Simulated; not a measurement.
Geometry optimisation, DFT PBE-D3(BJ), scalar-relativistic, plane waves, PAW.

Input:

```yaml
crystal:
  lattice:
    - [8.553164, 0.0, 0.0]
    - [4.276582, 7.407257, 0.0]
    - [0.0, 0.0, 16.364768]
  atoms:
    - { symbol: In, position: [0.0, 0.0, 0.0611069] }
    - { symbol: As, position: [0.1666667, 0.1666667, 0.1144504] }
    - { symbol: In, position: [1.0, 0.5, 0.0611069] }
    - { symbol: As, position: [0.1666667, 0.6666667, 0.1144504] }
    - { symbol: In, position: [0.5, 0.0, 0.0611069] }
    - { symbol: As, position: [0.6666667, 0.1666667, 0.1144504] }
    - { symbol: In, position: [0.5, 0.5, 0.0611069] }
    - { symbol: As, position: [0.6666667, 0.6666667, 0.1144504] }
    - { symbol: In, position: [0.6666667, 0.6666667, 0.2744808] }
    - { symbol: As, position: [0.8333333, 0.8333333, 0.3278243] }
    - { symbol: In, position: [0.6666667, 0.1666667, 0.2744808] }
    - { symbol: As, position: [0.8333333, 0.3333333, 0.3278243] }
    - { symbol: In, position: [0.1666667, 0.6666667, 0.2744808] }
    - { symbol: As, position: [0.3333333, 0.8333333, 0.3278243] }
    - { symbol: In, position: [0.1666667, 0.1666667, 0.2744808] }
    - { symbol: As, position: [0.3333333, 0.3333333, 0.3278243] }
    - { symbol: Si, position: [0.17427, 0.6616837, 0.4335392] }
    - { symbol: F, position: [0.1898515, 0.5057895, 0.4918351] }
    - { symbol: F, position: [0.1586884, 0.8175779, 0.4918351] }
basis:
  ecutwfc: 420.0
kpoints:
  mp_grid: { grid: [2, 2, 1] }
hamiltonian:
  xc: pbe
  dispersion: d3bj
  pseudopotentials: { kind: paw, paw: { folder: soft_1 } }
scf:
  occupations: { method: gaussian, width: 0.05 }
  lower_state_search: "off"
relax:
  f_tol: 0.03
  max_steps: 60
  adjacent_minimum: "off"
  constraints: [{ sites: [0, 2, 4, 6] }]
```

Launched with:

```bash
$ dft run input.yaml --threads 4 --pin off --max-ram 10240MiB --backend cpu --events-out ev --progress --plain --runs-dir out
```

**Question.** Where does it end, and by what steps?

**Answer.** It converged. The force dipped under the threshold on the way, but the program's further checks kept it going. Limits of this set-up: coarse k mesh, thin slab, slab without dipole correction, a typed lattice constant that wasn't relaxed here. After 48 steps the energy has fallen by 2.447 eV; As4 moved furthest, 2.15 Å. Parted: As4–In13 (2.62 → 3.91 Å). Joined: In3–In13 (4.28 → 3.22 Å), In7–In13 (4.28 → 3.23 Å), As10–Si17 (3.06 → 2.39 Å), As14–Si17 (3.00 → 2.39 Å).

| step | energy less start (eV) | largest force component (eV/Å) | accepted |
| --- | --- | --- | --- |
| 0 | 0.0000 | 1.015 | yes |
| 2 | -0.8601 | 0.541 | yes |
| 4 | -1.1884 | 0.557 | yes |
| 6 | -1.6648 | 1.213 | yes |
| 8 | -1.9409 | 0.595 | yes |
| 10 | -1.9971 | 0.125 | yes |
| 12 | -2.0056 | 0.112 | yes |
| 14 | -2.0083 | 0.029 | yes |
| 16 | -2.0124 | 0.087 | yes |
| 18 | -1.9823 | 0.198 | no |
| 20 | -2.0167 | 0.116 | no |
| 22 | -2.0215 | 0.057 | yes |
| 24 | -2.0268 | 0.077 | yes |
| 26 | -2.0458 | 0.225 | yes |
| 28 | -2.1381 | 0.332 | yes |
| 30 | -2.2307 | 0.168 | yes |
| 32 | -2.2408 | 0.094 | yes |
| 34 | -2.2524 | 0.064 | yes |
| 36 | -2.2991 | 0.137 | yes |
| 38 | -2.3630 | 0.120 | yes |
| 40 | -2.4180 | 0.196 | yes |
| 42 | -2.4390 | 0.045 | yes |
| 44 | -2.4422 | 0.088 | yes |
| 46 | -2.4466 | 0.024 | yes |
| 48 | -2.4474 | 0.016 | yes |

```xyz
19
Lattice="8.5532 0.0000 0.0000 4.2766 7.4073 0.0000 0.0000 0.0000 16.3648" Properties=species:S:1:pos:R:3
In 0.000 0.000 1.000
As 2.130 1.227 1.790
In 10.691 3.704 1.000
As 4.277 4.972 -0.277
In 4.277 0.000 1.000
As 6.423 1.228 1.795
In 6.415 3.704 1.000
As 8.553 4.928 1.929
In 8.553 4.459 4.828
As 11.058 5.560 4.679
In 6.441 0.818 4.591
As 8.553 1.991 5.625
In 4.270 3.698 3.419
As 6.046 5.555 4.676
In 2.107 0.812 4.584
As 4.271 1.895 5.496
Si 4.277 5.553 6.276
F 4.275 4.339 7.332
F 4.279 6.827 7.270
```

Whether the end is a true minimum wasn't checked by a vibrational analysis.

Run time: 7 min on 4 threads of Arm Neoverse V1, with other jobs on the host, peak memory 2.8 GiB.
